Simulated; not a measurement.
# Ag2CO3: one candidate structure, part 3 of 3

Where does Ag2CO3 go from the start given, structure reported for this formula (P2_1/m, No. 11)?

DFT PBE, scalar-relativistic, plane waves, PAW. Earlier steps stand in the parts before.

**4. The relaxation**

The input, input.yaml:

```yaml
crystal:
  lattice:
    - [3.3597900611, 0.0, 0.0]
    - [0.0, 9.7541458528, 0.0]
    - [-0.6184775628, 0.0, 4.9780426189]
  atoms:
    - { symbol: Ag, position: [0.2411745405, 0.9310875186, 0.1996137941] }
    - { symbol: Ag, position: [0.7588254595, 0.4310875186, 0.8003862059] }
    - { symbol: Ag, position: [0.7588254595, 0.0689124814, 0.8003862059] }
    - { symbol: Ag, position: [0.2411745405, 0.5689124814, 0.1996137941] }
    - { symbol: C, position: [0.1866370869, 0.25, 0.2813450701] }
    - { symbol: C, position: [0.8133629131, 0.75, 0.7186549299] }
    - { symbol: O, position: [0.0108132289, 0.75, 0.9604141573] }
    - { symbol: O, position: [0.9891867711, 0.25, 0.0395858427] }
    - { symbol: O, position: [0.2828590066, 0.3645880879, 0.4013897873] }
    - { symbol: O, position: [0.7171409934, 0.8645880879, 0.5986102127] }
    - { symbol: O, position: [0.7171409934, 0.6354119121, 0.5986102127] }
    - { symbol: O, position: [0.2828590066, 0.1354119121, 0.4013897873] }
basis:
  ecutwfc: 420
kpoints:
  mp_grid: { grid: [10, 4, 8] }
hamiltonian:
  xc: pbe
scf:
  occupations: { method: gaussian, width: 0.02 }
output:
  forces: true
  stress: true
  eigenvalues: true
relax:
  adjacent_minimum: "off"
  f_tol: 0.01
  max_steps: 80
  cell: { stress_tol: 0.05 }
```

Launch:

```
$ dft run input.yaml --threads 1 --pin off --max-ram 2560MiB --backend cpu --events-out ev --progress --plain --runs-dir out
```

What it wrote:

```text
Warning: RAYON_NUM_THREADS=1 ignored (pool sized by the plan → 1); use --threads N
Engine: dft, aarch64-unknown-linux-gnu
Pseudopotentials: kind: paw
Pseudopotential: Ag, paw, valence charge 19, recommended cutoff 420 eV (normal), Ag.paw
Pseudopotential: C, paw, valence charge 4, recommended cutoff 420 eV (normal), C.paw
Pseudopotential: O, paw, valence charge 6, recommended cutoff 420 eV (normal), O.paw
Functional definition: PBE
  parameter kappa = 0.804
  parameter beta = 0.06672455060314922
  exchange = pbe_x(kappa = kappa, mu = beta*pi^2/3)
  correlation = pbe_c(beta = beta)
Crystal: 12 atoms, lattice volume = 163.140 Å³
Basis set: ecut = 420 eV, 3197 PW (Γ), exchange–correlation on 48×144×72 points (8 copies of the dense FFT grid, shifted against one another)
Bands: 72, of which v1, the nominal top of the filled ones, is band 60 counted from 1 (59 counted from 0)
Symmetry: 4 space group operations
Space group: P21/m (ITA 11), of the structure as read, at distance tolerance 5.5e-5 Å
k-points: 126 of 320
Non-local potential: Ag, projectors of the file, l = 0: 3, l = 1: 2, l = 2: 2, l = 3: 1
Non-local potential: C, projectors of the file, l = 0: 2, l = 1: 2, l = 2: 1
Non-local potential: O, projectors of the file, l = 0: 2, l = 1: 2, l = 2: 1
PAW form: soft (Blöchl's): semilocal exchange-correlation on the pseudo side does not see the compensation charge
PAW one-centre angular grid: Ag, 590 points (default); XC on 64 Gauss nodes
PAW one-centre angular grid: C, 110 points (default); XC on 64 Gauss nodes
PAW one-centre angular grid: O, 110 points (default); XC on 64 Gauss nodes
Initial density: superposition of atomic densities (neutral atoms: chi_scale 0, normalization atom), corrected by the library's trained network
Initial wavefunctions: pseudopotential atomic-orbital guess
Functional: x = pbe(κ = 0.804, μ = 0.2195149727645171), c = pbe(β = 0.06672455060314922)
SCF iter   1: F=—  HF=-34262.812227 eV  |F-HF|=—  |Δ(HF+E_count)|=         —  Δρ=4.14e-3  dr2=3.07e-2  ethr=1.77e-3  ⟨swp⟩=6.1  Hψ=32624  notcnv=0  defer=228
preconditioner: auto → Resta (q_TF=auto, 2.592 Å⁻¹)  ε∞=6.2  [insulator: Δε(μ)=0.517 eV  Ē_g=11.936 eV  σ=0.020 eV  W_gap=1.00  n_scr=50 (ndim 8)  ℏωp=27.3 eV  f_vac=0.080  D(μ)=0.00/eV (n_scr^D=0)  ε∞_Penn≈6.2]
SCF iter   2: F=—  HF=-34262.808772 eV  |F-HF|=—  |Δ(HF+E_count)|=   3.45e-3  Δρ=1.89e-3  dr2=7.09e-3  ethr=2.56e-5  ⟨swp⟩=2.0  Hψ=16403  notcnv=0  defer=600
SCF iter   3: F=—  HF=-34262.807832 eV  |F-HF|=—  |Δ(HF+E_count)|=   9.40e-4  Δρ=6.95e-4  dr2=1.04e-3  ethr=5.91e-6  ⟨swp⟩=2.1  Hψ=14324  notcnv=0  defer=600
SCF iter   4: F=—  HF=-34262.807656 eV  |F-HF|=—  |Δ(HF+E_count)|=   1.76e-4  Δρ=2.93e-4  dr2=1.56e-4  ethr=8.64e-7  ⟨swp⟩=2.0  Hψ=14016  notcnv=0  defer=600
SCF iter   5: F=—  HF=-34262.807639 eV  |F-HF|=—  |Δ(HF+E_count)|=   1.70e-5  Δρ=1.47e-4  dr2=3.44e-5  ethr=1.30e-7  ⟨swp⟩=2.2  Hψ=13944  notcnv=0  defer=600
SCF iter   6: F=—  HF=-34262.807690 eV  |F-HF|=—  |Δ(HF+E_count)|=   5.15e-5  Δρ=5.20e-5  dr2=4.02e-6  ethr=2.86e-8  ⟨swp⟩=2.0  Hψ=14016  notcnv=0  defer=600
SCF iter   7: F=—  HF=-34262.807692 eV  |F-HF|=—  |Δ(HF+E_count)|=   1.80e-6  Δρ=1.36e-5  dr2=4.34e-7  ethr=3.35e-9  ⟨swp⟩=2.1  Hψ=13477  notcnv=0  defer=600
SCF iter   8: F=-34262.807692 eV  HF=-34262.807692 eV  |F-HF|=1.10e-8  |Δ(HF+E_count)|=   2.49e-7  Δρ=6.21e-6  dr2=5.77e-8  ethr=8.33e-11  ⟨swp⟩=11.5  Hψ=36947  notcnv=0
SCF 1 converged in 8 iterations: F = -34262.807692 eV  dr2 = 5.77e-8
relax step   1: F+E_penalty+E_count = -34262.80769238 eV  Δ(F+E_penalty+E_count) = +0.000e0 eV  max|allowed force component| = 1.455e-2 eV/Å  Δτ_max = 0.0000 Å  P = +0.030 GPa  Ω = 163.140 Å³  (8 SCF iters, dr2 threshold 1.00e-7 eV, accepted)
[... from here on, the SCF cycles and remarks between the steps are left out ...]
relax step   2: F+E_penalty+E_count = -34262.80633590 eV  Δ(F+E_penalty+E_count) = +1.356e-3 eV  max|allowed force component| = 3.968e-2 eV/Å  Δτ_max = 0.0048 Å  P = -0.069 GPa  Ω = 163.808 Å³  energy of the carried Pulay correction = -2.201e-3 eV  (7 SCF iters, dr2 threshold 1.21e-7 eV, accepted)
relax step   3: F+E_penalty+E_count = -34262.80320860 eV  Δ(F+E_penalty+E_count) = +3.127e-3 eV  max|allowed force component| = 1.536e-1 eV/Å  Δτ_max = 0.0146 Å  P = -0.040 GPa  Ω = 164.309 Å³  energy of the carried Pulay correction = -3.845e-3 eV  (8 SCF iters, dr2 threshold 9.84e-8 eV, rejected (line search))
relax step   4: F+E_penalty+E_count = -34262.80635852 eV  Δ(F+E_penalty+E_count) = -2.263e-5 eV  max|allowed force component| = 1.017e-2 eV/Å  Δτ_max = 0.0131 Å  P = +0.042 GPa  Ω = 163.921 Å³  energy of the carried Pulay correction = -2.572e-3 eV  (10 SCF iters, accepted)
relax step   5: F+E_penalty+E_count = -34262.80647365 eV  Δ(F+E_penalty+E_count) = -1.151e-4 eV  max|allowed force component| = 4.441e-3 eV/Å  Δτ_max = 0.0039 Å  P = +0.005 GPa  Ω = 163.908 Å³  energy of the carried Pulay correction = -2.528e-3 eV  (6 SCF iters, dr2 threshold 1.34e-8 eV, accepted)
relax step   6: F+E_penalty+E_count = -34262.80973117 eV  Δ(F+E_penalty+E_count) = -3.258e-3 eV  max|allowed force component| = 4.248e-3 eV/Å  Δτ_max = 0.0000 Å  P = +0.036 GPa  Ω = 163.908 Å³  stress off target by 1.33e-1 GPa  SCF on the basis re-selected at this cell (its energy is not comparable with the rows above)  (6 SCF iters)
relax step   7: F+E_penalty+E_count = -34262.80825662 eV  Δ(F+E_penalty+E_count) = +1.475e-3 eV  max|allowed force component| = 1.125e-2 eV/Å  Δτ_max = 0.0028 Å  P = -0.010 GPa  Ω = 164.389 Å³  energy of the carried Pulay correction = -1.799e-3 eV  (7 SCF iters, dr2 threshold 4.41e-8 eV, accepted)
relax step   8: F+E_penalty+E_count = -34262.80798954 eV  Δ(F+E_penalty+E_count) = +2.671e-4 eV  max|allowed force component| = 3.592e-2 eV/Å  Δτ_max = 0.0032 Å  P = -0.005 GPa  Ω = 164.442 Å³  energy of the carried Pulay correction = -2.036e-3 eV  (7 SCF iters, dr2 threshold 7.90e-9 eV, rejected (line search))
relax step   9: F+E_penalty+E_count = -34262.80826827 eV  Δ(F+E_penalty+E_count) = -1.165e-5 eV  max|allowed force component| = 1.784e-3 eV/Å  Δτ_max = 0.0014 Å  P = +0.004 GPa  Ω = 164.383 Å³  energy of the carried Pulay correction = -1.814e-3 eV  (9 SCF iters, accepted)
relax step  10: F+E_penalty+E_count = -34262.81020332 eV  Δ(F+E_penalty+E_count) = -1.935e-3 eV  max|allowed force component| = 1.866e-3 eV/Å  Δτ_max = 0.0000 Å  P = +0.022 GPa  Ω = 164.383 Å³  stress off target by 5.32e-2 GPa  SCF on the basis re-selected at this cell (its energy is not comparable with the rows above)  (5 SCF iters)
relax step  11: F+E_penalty+E_count = -34262.80938229 eV  Δ(F+E_penalty+E_count) = +8.210e-4 eV  max|allowed force component| = 7.898e-3 eV/Å  Δτ_max = 0.0022 Å  P = -0.010 GPa  Ω = 164.620 Å³  energy of the carried Pulay correction = -8.768e-4 eV  (7 SCF iters, dr2 threshold 7.08e-9 eV, accepted)
relax step  12: F+E_penalty+E_count = -34262.81027093 eV  Δ(F+E_penalty+E_count) = -8.886e-4 eV  max|allowed force component| = 7.891e-3 eV/Å  Δτ_max = 0.0000 Å  P = -0.006 GPa  Ω = 164.620 Å³  stress off target by 2.07e-2 GPa  SCF on the basis re-selected at this cell (its energy is not comparable with the rows above)  (5 SCF iters)
basis re-selected at this cell: Δ(F+E_penalty+E_count) = -8.886e-4 eV, ΔP = +0.004 GPa vs the last step (what re-selecting the basis moved, of the pressure what is left beyond the Pulay correction that the steps carried, after the strain that the cell walked since its last selection, with what the two solves' SCF thresholds leave and, on support functions, any second-order correction that the steps lacked; it is no measure of the basis error at this ecutwfc). This SCF's stress stands 2.07e-2 GPa from its target on what of the cell is left free (relax.cell.stress_tol is 5.00e-2 GPa) and its largest allowed force component is 7.89e-3 eV/Å (relax.f_tol is 1.00e-2 eV/Å): within both
SCF converged after 5 iterations
Free energy (F): -34262.810271 eV
Harris-Foulkes:  -34262.810271 eV  (|F-HF|=1.09e-10)
Internal energy: -34262.810271 eV  (E = F + TS)
E sigma→0 (E₀):  -34262.810271 eV
Fermi energy:    8.728604 eV
--- Per-component energies (eV) ---
  E_band       = -1561.435612
  E_kinetic    = 3337.569301
  E_local      = -14293.245972  (includes V_loc(G=0)·N_el)
  E_nonlocal   = 676.042118
  E_hartree    = 6106.734564
  E_xc         = -1265.352231
  E_vxc        = -1605.866846  (∫ρ·V_xc dr)
  E_paw        = -16765.850344  (= ΣΔE_a)
  E_vpaw       = -1889.419340  (= ΣTr[D̂ρ^β])
  E_aug_tail   = 0.015887  (compensation charges beyond the density's cutoff)
  E_ewald      = -12058.723593
  E_smearing   = -0.000000  (= −TS)
  E_closure    = 0.000000  (closes the sum)
  Σ components = -34262.810271   (vs F -34262.810271, Δ=0.00e0)
--- Forces (eV/Å), atoms counted from 1 ---
  atom   1  Ag     0.00015570     0.00017382     0.00145622
  atom   2  Ag    -0.00015570     0.00017382    -0.00145622
  atom   3  Ag    -0.00015570    -0.00017382    -0.00145622
  atom   4  Ag     0.00015570    -0.00017382     0.00145622
  atom   5  C     -0.00789100     0.00000000    -0.00227013
  atom   6  C      0.00789100     0.00000000     0.00227013
  atom   7  O     -0.00085447     0.00000000     0.00218068
  atom   8  O      0.00085447     0.00000000    -0.00218068
  atom   9  O      0.00336953     0.00098600     0.00209315
  atom  10  O     -0.00336953     0.00098600    -0.00209315
  atom  11  O     -0.00336953    -0.00098600    -0.00209315
  atom  12  O      0.00336953    -0.00098600     0.00209315
  max |Σ_I F_I| component: 1.73e-18 eV/Å
--- Stress (GPa, compression-positive) ---
        0.001599       0.000000      -0.012056
        0.000000      -0.020734       0.000000
       -0.012060       0.000000       0.002045
  P = ⅓ Tr σ = -0.0057 GPa (-0.057 kbar)
--- Band table (eV; the first three rows and the last of 126) ---
  k-point 0: bands = ["-82.0904", "-82.0903", "-82.0840", "-82.0839", "-45.6298", "-45.6286", "-45.6238", "-45.6235", "-45.6230", "-45.6226", "-45.6093", "-45.6065", "-45.6034", "-45.6010", "-45.5492", "-45.5484", "-14.6045", "-14.5625", "-11.5318", "-11.5287", "-11.5106", "-11.4553", "-1.4502", "-0.7265", "0.3094", "0.6128", "0.6973", "1.0097", "2.2951", "2.3658", "3.0202", "3.7572", "3.8778", "4.2397", "4.5542", "4.5799", "4.6306", "4.7454", "4.8911", "4.8955", "5.0837", "5.2849", "5.3698", "5.4112", "5.5914", "5.6461", "5.6575", "5.7082", "5.7399", "6.0482", "6.0789", "6.1041", "6.2338", "6.3966", "6.4044", "6.5913", "6.7698", "7.0639", "7.1484", "7.4192", "8.9755", "10.8649", "11.2234", "13.0059", "13.1413", "13.7586", "14.4686", "15.6448", "15.7770", "16.2965", "17.5504", "17.7197"]
[... 3 lines left out ...]
--- Relaxed structure (9 steps of the walk, 7 accepted, 3 SCFs on fresh bases) ---
  F+E_penalty+E_count = -34262.81027093 eV   max|allowed force component| = 7.891e-3 eV/Å   (the final SCF, on the basis selected at the relaxed cell)
  cell:  # Å, volume = 164.6205 Å³
    - [3.3684176638053427, 3.674986333366045e-18, -0.033101334163077985]
    - [1.066922398447805e-17, 9.743328374297787, -7.143741158174388e-18]
    - [-0.6691104380114242, -4.32231834820954e-18, 5.022495317498304]
  atoms:
    - { symbol: Ag, position: [0.24098542512418503, 0.9310868869467751, 0.20054841181889602] }
    - { symbol: Ag, position: [0.7590145748758149, 0.43108688694677516, 0.7994515881811038] }
    - { symbol: Ag, position: [0.7590145748758149, 0.0689131130532248, 0.7994515881811038] }
    - { symbol: Ag, position: [0.24098542512418503, 0.5689131130532247, 0.20054841181889602] }
    - { symbol: C, position: [0.18639282411152064, 0.24999999999999997, 0.2802364027498271] }
    - { symbol: C, position: [0.8136071758884791, 0.75, 0.719763597250173] }
    - { symbol: O, position: [0.014228742757639495, 0.75, 0.96078113728927] }
    - { symbol: O, position: [0.9857712572423603, 0.24999999999999997, 0.03921886271073005] }
    - { symbol: O, position: [0.2841158796159199, 0.3646641037788069, 0.39989693103796575] }
    - { symbol: O, position: [0.7158841203840801, 0.8646641037788069, 0.6001030689620345] }
    - { symbol: O, position: [0.7158841203840801, 0.6353358962211932, 0.6001030689620345] }
    - { symbol: O, position: [0.2841158796159199, 0.13533589622119319, 0.39989693103796575] }
```

Wall time 16 min (1 thread of Arm Neoverse V2, shared host); peak memory 1.1 GiB.

Relaxation path:

```csv
step,E - E(step 1) (eV/cell),largest force component (eV/Å),pressure (GPa),volume (Å³)
1,0.0000,0.0145,0.03,163.14
2,0.0014,0.0397,-0.07,163.81
3,0.0045,0.1536,-0.04,164.31
4,0.0013,0.0102,0.04,163.92
5,0.0012,0.0044,0.00,163.91
6,-0.0020,0.0042,0.04,163.91
7,-0.0006,0.0112,-0.01,164.39
8,-0.0003,0.0359,-0.01,164.44
9,-0.0006,0.0018,0.00,164.38
10,-0.0025,0.0019,0.02,164.38
11,-0.0017,0.0079,-0.01,164.62
12,-0.0026,0.0079,-0.01,164.62
```

Step 1 is the start. Steps 6, 10, 12 each repeat the geometry before them on a plane-wave basis chosen anew, so the energy can jump there without any move. Steps 3, 8 were tried and not accepted.

|  | before | after | change |
| --- | --- | --- | --- |
| a (Å) | 3.360 | 3.369 | +0.3 % |
| b (Å) | 9.754 | 9.743 | -0.1 % |
| c (Å) | 5.016 | 5.067 | +1.0 % |
| β (°) | 97.08 | 98.15 | +1.1 % |
| volume (Å³/atom) | 13.59 | 13.72 | +0.9 % |
| shortest distance (Å) | 1.292 | 1.291 | 0.0 % |
| space group (0.01 Å) | P2_1/m | P2_1/m | same |

Forces and stress were held to the start's 4 operations: a distortion of lower symmetry was not tested.

**5. Results**

The summary covers parts 1 to 3. Changes of volume or cell count from the first structure of part 1.

Formation energies count from the elements, computed with the same settings in runs not shown here.

```
                          quantity                                                                      value
                              cell  a = 3.369 Å, b = 9.743 Å, c = 5.067 Å, α = 90.00°, β = 98.15°, γ = 90.00°
                       space group                                                            P2_1/m (No. 11)
                            volume                                                              13.72 Å³/atom
                   gap on the mesh                                                                    0.49 eV
formation energy from the elements                                                             -0.742 eV/atom
```

What this shows: The space group stayed P2_1/m, and from the first guess the volume went from 12.57 to 13.72 Å³/atom. With -0.74 eV/atom it lies under the elements, which doesn't yet make it stable against other compounds of them.

These are semilocal Kohn-Sham gaps, which aren't the measured quantity. Such gaps usually fall short of the measured ones.
